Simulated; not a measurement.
# ZnO2: a line through a two-coordinate scan

How does the energy of ZnO2 (Pa-3, No. 205; 12 atoms in the cell) vary with volume per atom, at length along [111] over the lengths across it = 1.200?

Method: DFT PBEsol, scalar-relativistic, plane waves, PAW.

71 further runs of the same task are left out: 71 set aside as unsound or not needed.

## (1) The structure to begin with

It takes space group Pa-3 (No. 205, cubic). The conventional cell has a = 4.868 Å, b = 4.868 Å, c = 4.868 Å, α = 90.00°, β = 90.00°, γ = 90.00°. Zn (site symmetry -3) is surrounded by 6 O at 2.10 Å. O (site symmetry 3) has 1 O at 1.47 Å and 3 Zn at 2.10 Å as nearest neighbours.

Structure file:

```cif
data_structure
_symmetry_space_group_name_H-M 'P 1'
_symmetry_Int_Tables_number 1
_cell_length_a 4.8684
_cell_length_b 4.8684
_cell_length_c 4.8684
_cell_angle_alpha 90.000
_cell_angle_beta 90.000
_cell_angle_gamma 90.000
_cell_volume 115.39
loop_
_atom_site_label
_atom_site_type_symbol
_atom_site_fract_x
_atom_site_fract_y
_atom_site_fract_z
_atom_site_occupancy
Zn1 Zn 0.00000 0.50000 0.50000 1
Zn2 Zn 0.50000 0.50000 0.00000 1
Zn3 Zn 0.50000 0.00000 0.50000 1
Zn4 Zn 0.00000 0.00000 0.00000 1
O1 O 0.41254 0.08746 0.91254 1
O2 O 0.08746 0.91254 0.41254 1
O3 O 0.91254 0.41254 0.08746 1
O4 O 0.58746 0.58746 0.58746 1
O5 O 0.41254 0.41254 0.41254 1
O6 O 0.08746 0.58746 0.91254 1
O7 O 0.91254 0.08746 0.58746 1
O8 O 0.58746 0.91254 0.08746 1
```

It goes back to an entry of the Materials Project, which need not be the stable form.

It is the result of an earlier relaxation at this level (volume 9.62 Å³/atom; gap on the mesh: 2.23 eV).

## (2) Plan of the line

The energy is mapped over volume and the cell's shape.

The axes are (1) volume per atom: 11 values from 8.846 to 10.385 Å³; (2) length along [111] over the lengths across it, relative to the cubic cell: 11 values from 0.834 to 1.200.

Nothing else is relaxed (fractional coordinates fixed). Energies count from the relaxed crystal. Points are written as (first, second).

## (3) Grid point (8.846 Å³, 1.200)

File input.yaml:

```yaml
crystal:
  lattice:
    - [4.752677454, 0.2964853169, 0.2964853169]
    - [0.2964853169, 4.752677454, 0.2964853169]
    - [0.2964853169, 0.2964853169, 4.752677454]
  atoms:
    - { symbol: Zn, position: [0.0, 0.5, 0.5] }
    - { symbol: Zn, position: [0.5, 0.5, 0.0] }
    - { symbol: Zn, position: [0.5, 0.0, 0.5] }
    - { symbol: Zn, position: [0.0, 0.0, 0.0] }
    - { symbol: O, position: [0.4125424092, 0.0874575908, 0.9125424092] }
    - { symbol: O, position: [0.0874575908, 0.9125424092, 0.4125424092] }
    - { symbol: O, position: [0.9125424092, 0.4125424092, 0.0874575908] }
    - { symbol: O, position: [0.5874575908, 0.5874575908, 0.5874575908] }
    - { symbol: O, position: [0.4125424092, 0.4125424092, 0.4125424092] }
    - { symbol: O, position: [0.0874575908, 0.5874575908, 0.9125424092] }
    - { symbol: O, position: [0.9125424092, 0.0874575908, 0.5874575908] }
    - { symbol: O, position: [0.5874575908, 0.9125424092, 0.0874575908] }
basis:
  ecutwfc: 520.0
kpoints:
  mp_grid: { grid: [6, 6, 6] }
hamiltonian:
  xc: pbesol
  pseudopotentials: { kind: paw, paw: { folder: soft_1 } }
scf:
  occupations: { method: gaussian, width: 0.05 }
output:
  forces: true
  stress: true
  eigenvalues: true
```

Run with:

```sh
> dft run input.yaml --threads 4 --pin off --max-ram 8192MiB --backend cpu --events-out ev --progress --plain --runs-dir out
```

The program printed, shortened:

```text
Warning: <dir> the record states the generating functional pbe (its physics header spells it `PBE`), which answers neither for hamiltonian.xc's functional nor for the pbesol family's — results may be inconsistent (PPs are generated against a specific XC)
[...]
Warning: RAYON_NUM_THREADS=4 ignored (pool sized by the plan → 4); use --threads N
[...]
Pseudopotentials: kind: paw
Pseudopotential: Zn, paw, valence charge 12, recommended cutoff 420 eV (normal), <dir>
Pseudopotential: O, paw, valence charge 6, recommended cutoff 420 eV (normal), <dir>
Functional definition: PBEsol
[...]
Crystal: 12 atoms, lattice volume = 106.152 Å³
Basis set: ecut = 520 eV, 2843 PW (Γ), exchange–correlation on 72×72×72 points (8 copies of the dense FFT grid, shifted against one another)
Bands: 60, of which v1, the nominal top of the filled ones, is band 48 counted from 1 (47 counted from 0)
Symmetry: 6 space group operations
Space group: R-3 (ITA 148), of the structure as read, at distance tolerance 4.7e-5 Å
k-points: 40 of 216
[...]
SCF iter   1: F=—  HF=-17605.231568 eV  |F-HF|=—  |Δ(HF+E_count)|=         —  Δρ=1.85e-1  dr2=2.13e1  ethr=3.10e-3  ⟨swp⟩=6.2  Hψ=10319  notcnv=0  defer=29
[...]
SCF iter  11: F=-17597.382870 eV  HF=-17597.382870 eV  |F-HF|=9.12e-9  |Δ(HF+E_count)|=   7.17e-9  Δρ=4.93e-6  dr2=3.16e-8  ethr=1.04e-10  ⟨swp⟩=13.1  Hψ=10721  notcnv=0
[...]
SCF converged after 11 iterations
Free energy (F): -17597.382870 eV
[...]
E sigma→0 (E₀):  -17597.381849 eV
Entropy (-TS):   -0.002043 eV (-0.170 meV/atom)
Fermi energy:    10.553867 eV
[...]
--- Forces (eV/Å), atoms counted from 1 ---
  atom   1  Zn     0.00000000    -0.00000000    -0.00000000
  atom   2  Zn     0.00000000    -0.00000000     0.00000000
  atom   3  Zn     0.00000000    -0.00000000    -0.00000000
  atom   4  Zn     0.00000000    -0.00000000     0.00000000
  atom   5  O     -1.14951079     1.60795634    -1.22006291
  atom   6  O      1.60795634    -1.22006291    -1.14951079
  atom   7  O     -1.22006291    -1.14951079     1.60795634
  atom   8  O     -0.78172970    -0.78172970    -0.78172970
[...]
--- Stress (GPa, compression-positive) ---
       18.841105     -12.731891     -12.731891
      -12.731891      18.841105     -12.731891
      -12.731891     -12.731891      18.841105
  P = ⅓ Tr σ = 18.8411 GPa (188.411 kbar)
--- Band table (eV; the first three rows and the last of 40) ---
[...]
```

Wall time 5.2 s (4 threads of Intel Xeon Platinum 8488C (Sapphire Rapids), shared host); peak memory 0.72 GiB.

That is 182 meV/atom from the zero.

## (4) The run at (9.000 Å³, 1.200)

input.yaml: that of step 3 with these lines changed.

```diff
@@ -2,5 +2,5 @@
   lattice:
-    - [4.752677454, 0.2964853169, 0.2964853169]
-    - [0.2964853169, 4.752677454, 0.2964853169]
-    - [0.2964853169, 0.2964853169, 4.752677454]
+    - [4.7800987235, 0.2981959324, 0.2981959324]
+    - [0.2981959324, 4.7800987235, 0.2981959324]
+    - [0.2981959324, 0.2981959324, 4.7800987235]
   atoms:
```

Run with:

```sh
> dft run input.yaml --threads 4 --pin off --max-ram 8192MiB --backend cpu --events-out ev --progress --plain --runs-dir out
```

The program printed, shortened:

```text
Warning: <dir> the record states the generating functional pbe (its physics header spells it `PBE`), which answers neither for hamiltonian.xc's functional nor for the pbesol family's — results may be inconsistent (PPs are generated against a specific XC)
[...]
Warning: RAYON_NUM_THREADS=4 ignored (pool sized by the plan → 4); use --threads N
[...]
[... 4 set-up lines as earlier in the session ...]
[...]
Crystal: 12 atoms, lattice volume = 108.000 Å³
Basis set: ecut = 520 eV, 2879 PW (Γ), exchange–correlation on 72×72×72 points (8 copies of the dense FFT grid, shifted against one another)
Bands: 60, of which v1, the nominal top of the filled ones, is band 48 counted from 1 (47 counted from 0)
[... 1 set-up line as earlier in the session ...]
Space group: R-3 (ITA 148), of the structure as read, at distance tolerance 4.8e-5 Å
k-points: 40 of 216
[...]
SCF iter  11: F=-17597.576381 eV  HF=-17597.576381 eV  |F-HF|=3.34e-9  |Δ(HF+E_count)|=   2.85e-8  Δρ=4.78e-6  dr2=2.36e-8  ethr=1.04e-10  ⟨swp⟩=12.9  Hψ=10633  notcnv=0
[...]
SCF converged after 11 iterations
Free energy (F): -17597.576381 eV
[...]
E sigma→0 (E₀):  -17597.575282 eV
Entropy (-TS):   -0.002198 eV (-0.183 meV/atom)
Fermi energy:    10.232545 eV
[...]
--- Forces (eV/Å), atoms counted from 1 ---
  atom   1  Zn     0.00000000    -0.00000000     0.00000000
  atom   2  Zn     0.00000000    -0.00000000     0.00000000
  atom   3  Zn     0.00000000     0.00000000     0.00000000
  atom   4  Zn    -0.00000000    -0.00000000     0.00000000
  atom   5  O     -1.03346210     1.46143652    -1.10569705
  atom   6  O      1.46143652    -1.10569705    -1.03346210
  atom   7  O     -1.10569705    -1.03346210     1.46143652
  atom   8  O     -0.75091324    -0.75091324    -0.75091324
[...]
--- Stress (GPa, compression-positive) ---
       14.769142     -12.334998     -12.334998
      -12.334998      14.769142     -12.334998
      -12.334998     -12.334998      14.769142
  P = ⅓ Tr σ = 14.7691 GPa (147.691 kbar)
--- Band table (eV; the first three rows and the last of 40) ---
[...]
```

Run time: 6.6 s. Hardware: 4 threads of Intel Xeon Platinum 8488C (Sapphire Rapids), shared host; peak memory 0.72 GiB.

Energy on the map's scale: 166 meV/atom.

## (5) The run at (9.154 Å³, 1.200)

input.yaml: that of step 4 with these lines changed.

```diff
@@ -2,5 +2,5 @@
   lattice:
-    - [4.7800987235, 0.2981959324, 0.2981959324]
-    - [0.2981959324, 4.7800987235, 0.2981959324]
-    - [0.2981959324, 0.2981959324, 4.7800987235]
+    - [4.8072089446, 0.2998871438, 0.2998871438]
+    - [0.2998871438, 4.8072089446, 0.2998871438]
+    - [0.2998871438, 0.2998871438, 4.8072089446]
   atoms:
@@ -31 +31,5 @@
   eigenvalues: true
+  write_density: true
+  write_potential: true
+  elf: true
+  volumetric_format: npy
```

Run with:

```sh
> dft run input.yaml --threads 4 --pin off --max-ram 8192MiB --backend cpu --events-out ev --progress --plain --runs-dir out
```

The program printed:

```text
[... 38 lines left out ...]
SCF 1 converged in 11 iterations: F = -17597.724895 eV  dr2 = 1.99e-8
SCF converged after 11 iterations
Free energy (F): -17597.724895 eV
Harris-Foulkes:  -17597.724895 eV  (|F-HF|=2.16e-9)
Internal energy: -17597.722535 eV  (E = F + TS)
E sigma→0 (E₀):  -17597.723715 eV
Entropy (-TS):   -0.002360 eV (-0.197 meV/atom)
Fermi energy:    9.922341 eV
--- Per-component energies (eV) ---
  E_band       = 209.081212
  E_kinetic    = 1929.867833
  E_local      = -9205.352402  (includes V_loc(G=0)·N_el)
  E_nonlocal   = 3737.844726
  E_hartree    = 3356.405857
  E_xc         = -871.332810
  E_vxc        = -924.596027  (∫ρ·V_xc dr)
  E_paw        = -8705.482747  (= ΣΔE_a)
  E_vpaw       = -2041.493643  (= ΣTr[D̂ρ^β])
  E_aug_tail   = 0.001976  (compensation charges beyond the density's cutoff)
  E_ewald      = -7843.146696
  E_core_change = 3.471727  (= ΣΔE_core)
  E_smearing   = -0.002360  (= −TS)
  E_closure    = -0.000000  (closes the sum)
  Σ components = -17597.724895   (vs F -17597.724895, Δ=0.00e0)
--- Forces (eV/Å), atoms counted from 1 ---
  atom   1  Zn    -0.00000000     0.00000000     0.00000000
  atom   2  Zn     0.00000000     0.00000000     0.00000000
  atom   3  Zn     0.00000000     0.00000000     0.00000000
  atom   4  Zn    -0.00000000     0.00000000    -0.00000000
  atom   5  O     -0.92255555     1.32189492    -0.99619940
  atom   6  O      1.32189492    -0.99619940    -0.92255555
  atom   7  O     -0.99619940    -0.92255555     1.32189492
  atom   8  O     -0.72170092    -0.72170092    -0.72170092
  atom   9  O      0.72170092     0.72170092     0.72170092
  atom  10  O      0.99619940     0.92255555    -1.32189492
  atom  11  O     -1.32189492     0.99619940     0.92255555
  atom  12  O      0.92255555    -1.32189492     0.99619940
  max |Σ_I F_I| component: 2.22e-16 eV/Å
--- Stress (GPa, compression-positive) ---
       11.041105     -11.952218     -11.952218
      -11.952218      11.041105     -11.952218
      -11.952218     -11.952218      11.041105
  P = ⅓ Tr σ = 11.0411 GPa (110.411 kbar)
--- Band table (eV; the first three rows and the last of 40) ---
  k-point 0: bands = ["-13.8242", "-13.1518", "-13.1518", "-11.6154", "-7.8237", "-5.9632", "-5.9632", "-5.5164", "1.1079", "1.3861", "1.5195", "1.5195", "2.2439", "2.5081", "2.5081", "2.7962", "2.7962", "3.4076", "3.5704", "3.5704", "3.5991", "3.5991", "3.8191", "3.8191", "3.8792", "3.9684", "3.9684", "3.9848", "4.0971", "4.0971", "4.1112", "4.1835", "4.2938", "4.3439", "4.3439", "4.8399", "4.8399", "4.9281", "4.9281", "5.0616", "6.2248", "6.2248", "6.6946", "9.3663", "9.3663", "9.4217", "9.9812", "9.9812", "10.1676", "12.6278", "14.2255", "14.2255", "14.4834", "16.6125", "16.6125", "17.0358", "18.9174", "18.9174", "19.6579", "20.6506"]
  k-point 1: bands = ["-13.7771", "-13.1851", "-13.1467", "-11.6189", "-7.8502", "-5.9668", "-5.9499", "-5.5622", "1.1063", "1.2578", "1.4351", "1.5420", "2.2475", "2.4143", "2.5283", "2.7586", "2.8264", "3.1660", "3.3830", "3.4434", "3.5223", "3.6527", "3.7047", "3.8289", "3.9010", "3.9443", "3.9769", "4.0817", "4.1308", "4.2065", "4.2356", "4.2920", "4.3418", "4.4010", "4.4436", "4.8790", "4.9322", "4.9726", "5.1382", "5.3284", "6.2535", "6.4306", "6.8941", "9.1701", "9.2610", "9.3988", "9.7153", "9.9585", "10.1253", "12.6151", "14.1160", "14.3302", "14.6344", "16.4003", "16.6336", "16.9746", "18.8317", "19.0070", "19.6525", "19.9645"]
  k-point 2: bands = ["-13.6548", "-13.2809", "-13.1365", "-11.6251", "-7.9034", "-5.9673", "-5.9173", "-5.6635", "0.9458", "1.1183", "1.3123", "1.5515", "2.1837", "2.4521", "2.5538", "2.6578", "2.8310", "2.9610", "3.1862", "3.3491", "3.5064", "3.5819", "3.7276", "3.7723", "3.9071", "3.9553", "4.0039", "4.0607", "4.1657", "4.2503", "4.3045", "4.3577", "4.4138", "4.5519", "4.6087", "4.8485", "4.9980", "5.1265", "5.4700", "6.0185", "6.3993", "7.0360", "7.4829", "8.5752", "8.8782", "9.1177", "9.4041", "9.9066", "10.0542", "12.7479", "13.7825", "14.3517", "15.1102", "15.9727", "16.6859", "16.7599", "18.5953", "18.9434", "19.2644", "19.8355"]
  k-point 39: bands = ["-13.4585", "-13.2026", "-13.2026", "-11.5282", "-8.2200", "-6.1492", "-6.0963", "-6.0963", "1.0455", "1.2591", "1.2591", "1.6399", "2.1783", "2.2677", "2.2677", "2.2702", "2.2702", "2.5078", "2.6307", "2.6307", "3.7913", "3.9292", "3.9292", "4.0229", "4.0229", "4.0933", "4.1572", "4.2164", "4.2164", "4.4094", "4.4094", "4.5462", "5.0992", "5.4169", "5.4458", "5.4458", "6.1161", "6.1161", "6.6786", "6.6786", "7.1516", "7.1516", "7.3859", "7.6608", "7.6608", "7.9124", "8.2661", "8.2661", "10.6796", "13.8678", "14.7839", "14.7839", "15.6785", "15.6785", "16.1236", "16.2051", "16.4759", "16.4759", "16.8791", "18.2851"]
```

Run time: 6.8 s. Hardware: 4 threads of Intel Xeon Platinum 8488C (Sapphire Rapids), shared host; peak memory 0.73 GiB.

Axes a, b and c in the maps are those of this run's conventional cell (a, b, c = 6.374, 6.374, 9.365 Å).

Density in a lattice plane of the grid's cell (edges 6.37 and 9.37 Å, at 0.000 of the third edge), which holds Zn and O.

Ten even steps from ' ' (0.04 e/Å³) to '@' (46.84 e/Å³):
```
..              ..              
                                
        ..                      
                                
                                
                                
                                
..                              
                                
                                
                                
..                              
                                
                                
                                
                                
                        ..      
                                
..              ..              
@@::          ::@@::          ::
```
Columns run along the first of these edges and rows up along the second, over one cell in 16 and 20 even steps from the bottom left corner. Atoms in the plane (fractional): Zn at (0.50, 0.00), Zn at (0.00, 0.00), O at (0.00, 0.59), O at (0.00, 0.41).

ELF in the same plane.

Values, 12 rows by 8 columns:
```
0.12 0.32 0.79 0.33 0.12 0.12 0.05 0.10
0.04 0.74 0.82 0.73 0.08 0.86 0.57 0.04
0.02 0.08 0.21 0.09 0.03 0.63 0.44 0.04
0.55 0.24 0.14 0.12 0.05 0.08 0.14 0.24
0.28 0.76 0.13 0.87 0.51 0.18 0.09 0.77
0.57 0.12 0.29 0.82 0.74 0.82 0.29 0.12
0.28 0.77 0.09 0.18 0.51 0.87 0.13 0.76
0.55 0.24 0.14 0.08 0.05 0.12 0.14 0.24
0.02 0.04 0.44 0.63 0.03 0.09 0.21 0.08
0.04 0.04 0.57 0.86 0.08 0.73 0.82 0.74
0.12 0.10 0.05 0.12 0.12 0.33 0.79 0.32
0.01 0.12 0.11 0.13 0.00 0.13 0.11 0.12
```
Columns run along the first of these edges and rows up along the second, over one cell in 8 and 12 even steps from the bottom left corner. Atoms in the plane (fractional): Zn at (0.50, 0.00), Zn at (0.00, 0.00), O at (0.00, 0.59), O at (0.00, 0.41).

Both are smooth fields of the valence electrons: close to the nuclei they are not physical.

Maxima of ELF outside the ion cores: 0.89 on the O–Zn line, 0.7 Å from O; 0.89 in the shell around O, 0.6 Å from O; 0.89 beside O, off the lines to its neighbours, 0.6 Å from O.

On the map this point reads 154 meV/atom.

## (6) The run at (9.308 Å³, 1.200)

input.yaml: that of step 5 with these lines changed.

```diff
@@ -2,5 +2,5 @@
   lattice:
-    - [4.8072089446, 0.2998871438, 0.2998871438]
-    - [0.2998871438, 4.8072089446, 0.2998871438]
-    - [0.2998871438, 0.2998871438, 4.8072089446]
+    - [4.8340167909, 0.3015594923, 0.3015594923]
+    - [0.3015594923, 4.8340167909, 0.3015594923]
+    - [0.3015594923, 0.3015594923, 4.8340167909]
   atoms:
@@ -31,5 +31 @@
   eigenvalues: true
-  write_density: true
-  write_potential: true
-  elf: true
-  volumetric_format: npy
```

Run with:

```sh
> dft run input.yaml --threads 4 --pin off --max-ram 8192MiB --backend cpu --events-out ev --progress --plain --runs-dir out
```

The program printed, shortened:

```text
Warning: <dir> the record states the generating functional pbe (its physics header spells it `PBE`), which answers neither for hamiltonian.xc's functional nor for the pbesol family's — results may be inconsistent (PPs are generated against a specific XC)
[...]
Warning: RAYON_NUM_THREADS=4 ignored (pool sized by the plan → 4); use --threads N
[...]
[... 4 set-up lines as earlier in the session ...]
[...]
Crystal: 12 atoms, lattice volume = 111.696 Å³
Basis set: ecut = 520 eV, 2975 PW (Γ), exchange–correlation on 80×80×80 points (8 copies of the dense FFT grid, shifted against one another)
Bands: 60, of which v1, the nominal top of the filled ones, is band 48 counted from 1 (47 counted from 0)
[... 2 set-up lines as earlier in the session ...]
k-points: 40 of 216
[...]
SCF iter  11: F=-17597.832252 eV  HF=-17597.832252 eV  |F-HF|=1.89e-10  |Δ(HF+E_count)|=   7.25e-8  Δρ=4.37e-6  dr2=1.67e-8  ethr=1.04e-10  ⟨swp⟩=11.3  Hψ=11367  notcnv=0
[...]
SCF converged after 11 iterations
Free energy (F): -17597.832252 eV
[...]
E sigma→0 (E₀):  -17597.830993 eV
Entropy (-TS):   -0.002518 eV (-0.210 meV/atom)
Fermi energy:    9.622733 eV
[...]
--- Forces (eV/Å), atoms counted from 1 ---
  atom   1  Zn     0.00000000     0.00000000    -0.00000000
  atom   2  Zn    -0.00000000     0.00000000     0.00000000
  atom   3  Zn     0.00000000    -0.00000000     0.00000000
  atom   4  Zn     0.00000000     0.00000000     0.00000000
  atom   5  O     -0.81651159     1.18896505    -0.89132784
  atom   6  O      1.18896505    -0.89132784    -0.81651159
  atom   7  O     -0.89132784    -0.81651159     1.18896505
  atom   8  O     -0.69409434    -0.69409434    -0.69409434
[...]
--- Stress (GPa, compression-positive) ---
        7.626443     -11.583100     -11.583101
      -11.583101       7.626443     -11.583100
      -11.583100     -11.583101       7.626443
  P = ⅓ Tr σ = 7.6264 GPa (76.264 kbar)
--- Band table (eV; the first three rows and the last of 40) ---
[...]
```

Run time: 6.6 s. Hardware: 4 threads of Intel Xeon Platinum 8488C (Sapphire Rapids), shared host; peak memory 0.74 GiB.

That is 145 meV/atom from the zero.

## (7) Point (9.462 Å³, 1.200)

input.yaml: that of step 6 with these lines changed.

```diff
@@ -2,5 +2,5 @@
   lattice:
-    - [4.8340167909, 0.3015594923, 0.3015594923]
-    - [0.3015594923, 4.8340167909, 0.3015594923]
-    - [0.3015594923, 0.3015594923, 4.8340167909]
+    - [4.8605305552, 0.3032134951, 0.3032134951]
+    - [0.3032134951, 4.8605305552, 0.3032134951]
+    - [0.3032134951, 0.3032134951, 4.8605305552]
   atoms:
```

Run with:

```sh
> dft run input.yaml --threads 4 --pin off --max-ram 8192MiB --backend cpu --events-out ev --progress --plain --runs-dir out
```

The program printed, shortened:

```text
Warning: <dir> the record states the generating functional pbe (its physics header spells it `PBE`), which answers neither for hamiltonian.xc's functional nor for the pbesol family's — results may be inconsistent (PPs are generated against a specific XC)
[...]
Warning: RAYON_NUM_THREADS=4 ignored (pool sized by the plan → 4); use --threads N
[...]
[... 4 set-up lines as earlier in the session ...]
[...]
Crystal: 12 atoms, lattice volume = 113.544 Å³
Basis set: ecut = 520 eV, 3011 PW (Γ), exchange–correlation on 80×80×80 points (8 copies of the dense FFT grid, shifted against one another)
Bands: 60, of which v1, the nominal top of the filled ones, is band 48 counted from 1 (47 counted from 0)
[... 2 set-up lines as earlier in the session ...]
k-points: 40 of 216
[...]
SCF iter  13: F=-17597.901935 eV  HF=-17597.901935 eV  |F-HF|=3.42e-10  |Δ(HF+E_count)|=   4.54e-8  Δρ=2.79e-6  dr2=1.27e-8  ethr=1.04e-10  ⟨swp⟩=4.0  Hψ=7931  notcnv=0
[...]
SCF converged after 13 iterations
Free energy (F): -17597.901935 eV
[...]
E sigma→0 (E₀):  -17597.900603 eV
Entropy (-TS):   -0.002664 eV (-0.222 meV/atom)
Fermi energy:    9.333273 eV
[...]
--- Forces (eV/Å), atoms counted from 1 ---
  atom   1  Zn    -0.00000000     0.00000000     0.00000000
  atom   2  Zn    -0.00000000     0.00000000     0.00000000
  atom   3  Zn    -0.00000000     0.00000000    -0.00000000
  atom   4  Zn     0.00000000     0.00000000    -0.00000000
  atom   5  O     -0.71506979     1.06226035    -0.79085783
  atom   6  O      1.06226035    -0.79085783    -0.71506979
  atom   7  O     -0.79085783    -0.71506979     1.06226035
  atom   8  O     -0.66807167    -0.66807167    -0.66807167
[...]
--- Stress (GPa, compression-positive) ---
        4.497404     -11.227543     -11.227543
      -11.227543       4.497404     -11.227543
      -11.227543     -11.227543       4.497404
  P = ⅓ Tr σ = 4.4974 GPa (44.974 kbar)
--- Band table (eV; the first three rows and the last of 40) ---
[...]
```

It took 8.1 s on 4 threads of Intel Xeon Platinum 8488C (Sapphire Rapids), shared host; peak memory 0.74 GiB.

That is 139 meV/atom from the zero.

(Part 1 of 2 ends here.)
